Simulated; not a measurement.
# CH6BNOSi: a spread of methods and bases, part 2 of 2

Gaussian basis; the settings change from run to run.

**6. B97M-V/aug-cc-pVTZ**

This run has relativity set to scalar.

Contents of in.yaml:

```yaml
crystal:
  periodic: [false, false, false]
  atoms:
    - {symbol: B, position_ang: [-2.020113, 0.679086, 0.949728]}
    - {symbol: O, position_ang: [-0.779476, 0.374860, 0.488770]}
    - {symbol: C, position_ang: [-0.596836, -0.541869, -0.523594]}
    - {symbol: N, position_ang: [0.515458, -0.857115, -0.975857]}
    - {symbol: Si, position_ang: [2.051084, -0.221915, -0.437539]}
    - {symbol: H, position_ang: [-2.977920, 0.142295, 0.468719]}
    - {symbol: H, position_ang: [-2.083123, 1.483120, 1.826971]}
    - {symbol: H, position_ang: [-1.542410, -0.959954, -0.883833]}
    - {symbol: H, position_ang: [2.271279, -0.521060, 1.001853]}
    - {symbol: H, position_ang: [3.109330, -0.881012, -1.237727]}
    - {symbol: H, position_ang: [2.118127, 1.246764, -0.656993]}
basis:
  gaussian: {orbitals: aug-cc-pVTZ}
hamiltonian: {xc: {name: B97M-V}, pseudopotentials: {relativity: scalar}}
output: {forces: true}
```

The run is started by

```sh
> dft run in.yaml --threads 4 --pin off --events-out ev --progress --plain --max-ram 10444MiB
```

What it wrote (excerpt; [...] marks lines left out):

```text
Functional definition: B97M-V
  name "B97M-V"
  cite "Mardirossian & Head-Gordon, J. Chem. Phys. 142, 074111 (2015) doi:10.1063/1.4907719"
  cite "Becke, J. Chem. Phys. 107, 8554 (1997) doi:10.1063/1.475007"
  cite "Vydrov & Van Voorhis, J. Chem. Phys. 133, 244103 (2010) doi:10.1063/1.3521275"
  # Of w^i u^j: cxij and so on, Table III.
[...]
  gx(w, u) = cx00 + cx01*u + cx02*u^2 + (cx10 + cx11*u)*w
  gss(w, u) = css00 + css02*u^2 + css10*w + (css32*w^3 + css42*w^4)*u^2
  gos(w, u) = cos00 + cos01*u + cos03*u^3 + cos10*w + cos32*w^3*u^2
[...]
      + integral(e_c_pw_mod_opposite_spin*gos(b97_w_opposite, b97_u_opposite)) + vv10(b, c)
1574 factors; their error is unknown
[...]
mean field -13243.36918973 eV, -486.6848410447 hartree, gradient 2.3e-5 eV, S^2 0.000000; 0 other end points of the search recorded, 0 dependent functions left out
[...]
Atom 1 at    -0.779476     0.374860     0.488770 Å, force    -0.083815     0.090921     0.111243 eV/Å
Atom 2 at    -0.596836    -0.541869    -0.523594 Å, force    -0.136768    -0.203455    -0.209045 eV/Å
Atom 3 at     0.515458    -0.857115    -0.975857 Å, force    -0.028637     0.012209     0.017985 eV/Å
Atom 4 at     2.051084    -0.221915    -0.437539 Å, force    -0.028142    -0.010715    -0.010857 eV/Å
Atom 5 at    -2.977920     0.142295     0.468719 Å, force     0.083311     0.058417     0.056025 eV/Å
Atom 6 at    -2.083123     1.483120     1.826971 Å, force    -0.004412    -0.099327    -0.104748 eV/Å
Atom 7 at    -1.542410    -0.959954    -0.883833 Å, force     0.231264     0.100716     0.087219 eV/Å
Atom 8 at     2.271279    -0.521060     1.001853 Å, force     0.010891     0.015307    -0.039551 eV/Å
Atom 9 at     3.109330    -0.881012    -1.237727 Å, force    -0.052638     0.038792     0.046708 eV/Å
Atom 10 at     2.118127     1.246764    -0.656993 Å, force     0.015664    -0.038952     0.012213 eV/Å
Dipole moment:    -0.276217     0.046872     0.079035 e Å
```

Wall time 15 s (4 threads of Arm Neoverse V2, shared host); peak memory 0.78 GiB.

Largest force 0.322 eV/Å, dipole 1.40 D.

**7. PBE-QIDH/6-31++G****

Set apart from the defaults: charge +1, multiplicity 2, high accuracy.

Changes to in.yaml since step 6:

```diff
@@ -15,4 +15,7 @@
 basis:
-  gaussian: {orbitals: aug-cc-pVTZ}
-hamiltonian: {xc: {name: B97M-V}, pseudopotentials: {relativity: scalar}}
+  gaussian: {orbitals: "6-31++G**"}
+total_charge: 1
+magnetization: {spin_polarized: true, initial_magnetization: 1}
+hamiltonian: {xc: {name: PBE-QIDH}}
+accuracy: high
 output: {forces: true}
```

The command is unchanged.

What it wrote (excerpt; [...] marks lines left out):

```text
Functional definition: PBE-QIDH
  name "PBE-QIDH"
  cite "Brémond, Sancho-García, Pérez-Jiménez & Adamo, J. Chem. Phys. 141, 031101 (2014) doi:10.1063/1.4890314"
  cite "Perdew, Burke & Ernzerhof, Phys. Rev. Lett. 77, 3865 (1996) doi:10.1103/PhysRevLett.77.3865"
[...]
2888 factors; integrals over basis functions are off by at most 3.9e-9 eV
[...]
mean field -13195.32901222 eV, -484.9193970838 hartree, gradient 6.0e-8 eV, S^2 0.771507; 4 other end points of the search recorded, 0 dependent functions left out
9 core orbitals not correlated: weight in the atoms' cores, before any rotation towards them, 1.000 or more for the frozen orbitals, at most 0.000 for the correlated occupied ones
reference -13195.32901558 eV, -484.9193972072 hartree; 14, 13 occupied and 112, 113 virtual orbitals, 2888 factors
second order -18.99290711 eV of doubles, -0.00000000 eV of singles
[...]
Atom 1 at    -0.779476     0.374860     0.488770 Å, force     2.899695    -1.709742    -2.151079 eV/Å
Atom 2 at    -0.596836    -0.541869    -0.523594 Å, force    -3.636609     0.999159     1.443473 eV/Å
Atom 3 at     0.515458    -0.857115    -0.975857 Å, force    -0.194902     0.617981     0.694915 eV/Å
Atom 4 at     2.051084    -0.221915    -0.437539 Å, force     3.838063     0.656286     0.315274 eV/Å
Atom 5 at    -2.977920     0.142295     0.468719 Å, force     0.344192     0.067958     0.039018 eV/Å
Atom 6 at    -2.083123     1.483120     1.826971 Å, force     0.229865    -0.247009    -0.289336 eV/Å
Atom 7 at    -1.542410    -0.959954    -0.883833 Å, force     0.311854    -0.216518    -0.263002 eV/Å
Atom 8 at     2.271279    -0.521060     1.001853 Å, force    -0.595893    -0.242237    -0.299341 eV/Å
Atom 9 at     3.109330    -0.881012    -1.237727 Å, force    -0.398392    -0.008815     0.029209 eV/Å
Atom 10 at     2.118127     1.246764    -0.656993 Å, force    -0.580004    -0.339848    -0.203716 eV/Å
Dipole moment:    -0.245179    -0.221396    -0.213802 e Å
```

It took 31 s on 4 threads of Arm Neoverse V2, shared host; peak memory 1.1 GiB.

Largest force 4.038 eV/Å, ⟨S²⟩ 0.772.

**8. HSE06/pcseg-2**

Set apart from the defaults: coordinates scaled by 1.12, D3(BJ) dispersion.

Contents of in.yaml:

```yaml
crystal:
  periodic: [false, false, false]
  atoms:
    - {symbol: B, position_ang: [-2.262526, 0.760577, 1.063695]}
    - {symbol: O, position_ang: [-0.873013, 0.419843, 0.547422]}
    - {symbol: C, position_ang: [-0.668456, -0.606894, -0.586425]}
    - {symbol: N, position_ang: [0.577313, -0.959969, -1.092960]}
    - {symbol: Si, position_ang: [2.297214, -0.248545, -0.490044]}
    - {symbol: H, position_ang: [-3.335271, 0.159371, 0.524966]}
    - {symbol: H, position_ang: [-2.333098, 1.661095, 2.046207]}
    - {symbol: H, position_ang: [-1.727499, -1.075148, -0.989893]}
    - {symbol: H, position_ang: [2.543832, -0.583587, 1.122076]}
    - {symbol: H, position_ang: [3.482450, -0.986733, -1.386255]}
    - {symbol: H, position_ang: [2.372302, 1.396376, -0.735832]}
basis:
  gaussian: {orbitals: pcseg-2}
hamiltonian: {xc: {name: HSE06}, dispersion: d3bj}
```

The command is unchanged.

What it wrote (excerpt; [...] marks lines left out):

```text
Functional definition: HSE06
  name "HSE06"
  cite "Heyd, Scuseria & Ernzerhof, J. Chem. Phys. 118, 8207 (2003) doi:10.1063/1.1564060"
  cite "Krukau, Vydrov, Izmaylov & Scuseria, J. Chem. Phys. 125, 224106 (2006) doi:10.1063/1.2404663"
  cite "Heyd & Scuseria, J. Chem. Phys. 120, 7274 (2004) doi:10.1063/1.1668634"
  cite "Ernzerhof & Perdew, J. Chem. Phys. 109, 3313 (1998) doi:10.1063/1.476928"
  cite "Perdew, Burke & Ernzerhof, Phys. Rev. Lett. 77, 3865 (1996) doi:10.1103/PhysRevLett.77.3865"
  parent pbe
[...]
  # The whole range is PBE's own exchange, as in plane waves. The composition of these papers is wPBEh.
[...]
1251 factors; their error is unknown
96 factors; integrals over basis functions are off by at most 9.9e-7 eV
[...]
mean field -13215.15417115 eV, -485.6479582366 hartree, gradient 2.2e-5 eV, S^2 0.000000; 0 other end points of the search recorded, 0 dependent functions left out
reference -13215.15424104 eV, -485.6479608049 hartree; 23, 23 occupied and 215, 215 virtual orbitals, 1251 factors
Total energy: -13215.29361715 eV, -485.6530827824 hartree
```

Run time: 1.9 s. Hardware: 4 threads of Arm Neoverse V2, shared host; peak memory 0.43 GiB.

**9. RPBE/cc-pVDZ**

Contents of in.yaml:

```yaml
crystal:
  periodic: [false, false, false]
  atoms:
    - {symbol: B, position_ang: [-2.020113, 0.679086, 0.949728]}
    - {symbol: O, position_ang: [-0.779476, 0.374860, 0.488770]}
    - {symbol: C, position_ang: [-0.596836, -0.541869, -0.523594]}
    - {symbol: N, position_ang: [0.515458, -0.857115, -0.975857]}
    - {symbol: Si, position_ang: [2.051084, -0.221915, -0.437539]}
    - {symbol: H, position_ang: [-2.977920, 0.142295, 0.468719]}
    - {symbol: H, position_ang: [-2.083123, 1.483120, 1.826971]}
    - {symbol: H, position_ang: [-1.542410, -0.959954, -0.883833]}
    - {symbol: H, position_ang: [2.271279, -0.521060, 1.001853]}
    - {symbol: H, position_ang: [3.109330, -0.881012, -1.237727]}
    - {symbol: H, position_ang: [2.118127, 1.246764, -0.656993]}
basis:
  gaussian: {orbitals: cc-pVDZ}
hamiltonian: {xc: {name: RPBE}}
output: {forces: true}
```

Launched as before.

What it wrote (excerpt; [...] marks lines left out):

```text
Functional definition: RPBE
  name "RPBE"
  cite "Hammer, Hansen & Nørskov, Phys. Rev. B 59, 7413 (1999) doi:10.1103/PhysRevB.59.7413"
  cite "Perdew, Burke & Ernzerhof, Phys. Rev. Lett. 77, 3865 (1996) doi:10.1103/PhysRevLett.77.3865"
[...]
1253 factors; their error is unknown
[...]
mean field -13225.48896965 eV, -486.0277550762 hartree, gradient 6.9e-5 eV, S^2 0.000000; 0 other end points of the search recorded, 0 dependent functions left out
[...]
reference -13225.48900975 eV, -486.0277565499 hartree; 23, 23 occupied and 81, 81 virtual orbitals, 1253 factors
Total energy: -13225.48900975 eV, -486.0277565499 hartree
Atom 0 at    -2.020113     0.679086     0.949728 Å, force    -0.543897     0.097691     0.156930 eV/Å
Atom 1 at    -0.779476     0.374860     0.488770 Å, force     0.608511     0.615214     0.604976 eV/Å
Atom 2 at    -0.596836    -0.541869    -0.523594 Å, force    -0.972862    -0.095882    -0.009341 eV/Å
Atom 3 at     0.515458    -0.857115    -0.975857 Å, force     0.682411    -0.958946    -1.108069 eV/Å
Atom 4 at     2.051084    -0.221915    -0.437539 Å, force     0.663410     0.263330     0.220715 eV/Å
Atom 5 at    -2.977920     0.142295     0.468719 Å, force    -0.405597    -0.198145    -0.170512 eV/Å
Atom 6 at    -2.083123     1.483120     1.826971 Å, force    -0.000095     0.350002     0.381302 eV/Å
Atom 7 at    -1.542410    -0.959954    -0.883833 Å, force    -0.520673    -0.244869    -0.213474 eV/Å
Atom 8 at     2.271279    -0.521060     1.001853 Å, force     0.101350    -0.082861     0.444084 eV/Å
Atom 9 at     3.109330    -0.881012    -1.237727 Å, force     0.333755    -0.201530    -0.245513 eV/Å
Atom 10 at     2.118127     1.246764    -0.656993 Å, force     0.053687     0.455997    -0.061096 eV/Å
Dipole moment:    -0.197466     0.030467     0.053075 e Å
```

It took 0.9 s on 4 threads of Arm Neoverse V2, shared host; peak memory 0.43 GiB.

Largest force 1.617 eV/Å, dipole 0.99 D.

**10. The runs in one table**

```
             level  charge  multiplicity              geometry  functions  energy (eV)   time
 revPBE/cc-pVTZ-DK      -1             2                shaken        238   -13241.291  2.5 s
       HSE06/6-31G       0             3               relaxed         61   -13208.172  1.6 s
  BHLYP/cc-pVTZ-DK       0             1  scaled, point charge        238   -13244.396  4.1 s
 revPBE0/def2-SVPD       0             1               relaxed        155   -13216.467  1.8 s
B97M-V/aug-cc-pVTZ       0             1               relaxed        372   -13243.369   15 s
PBE-QIDH/6-31++G**       1             2               relaxed        135   -13201.660   31 s
     HSE06/pcseg-2       0             1                scaled        238   -13215.294  1.9 s
      RPBE/cc-pVDZ       0             1               relaxed        104   -13225.489  0.9 s
```

**11. Results**

What follows sums up all 2 parts.

| quantity | value |
| --- | --- |
| runs | 8 |
| quickest | RPBE/cc-pVDZ, 0.9 s |
| slowest | PBE-QIDH/6-31++G**, 31 s |
| spread of total energies, same state and geometry | 26.9 eV |
| dipole, same state and geometry | 0.99 to 1.40 D |

What this shows: Run time spans a factor of 34, from RPBE/cc-pVDZ to PBE-QIDH/6-31++G**. The jobs differ in tasks and options as well as level. Some of these runs are scalar-relativistic and others not, which shifts the totals of all-electron atoms past neon by several eV an atom and more; core potentials, where a basis has them, take the core out of the total altogether. At the PBE0-D4/def2-TZVP geometry and in the same state, the sound runs without point charges leave forces up to 1.62 eV/Å (RPBE/cc-pVDZ). At that geometry and state the dipole changes by 41 % between the lowest and highest value.
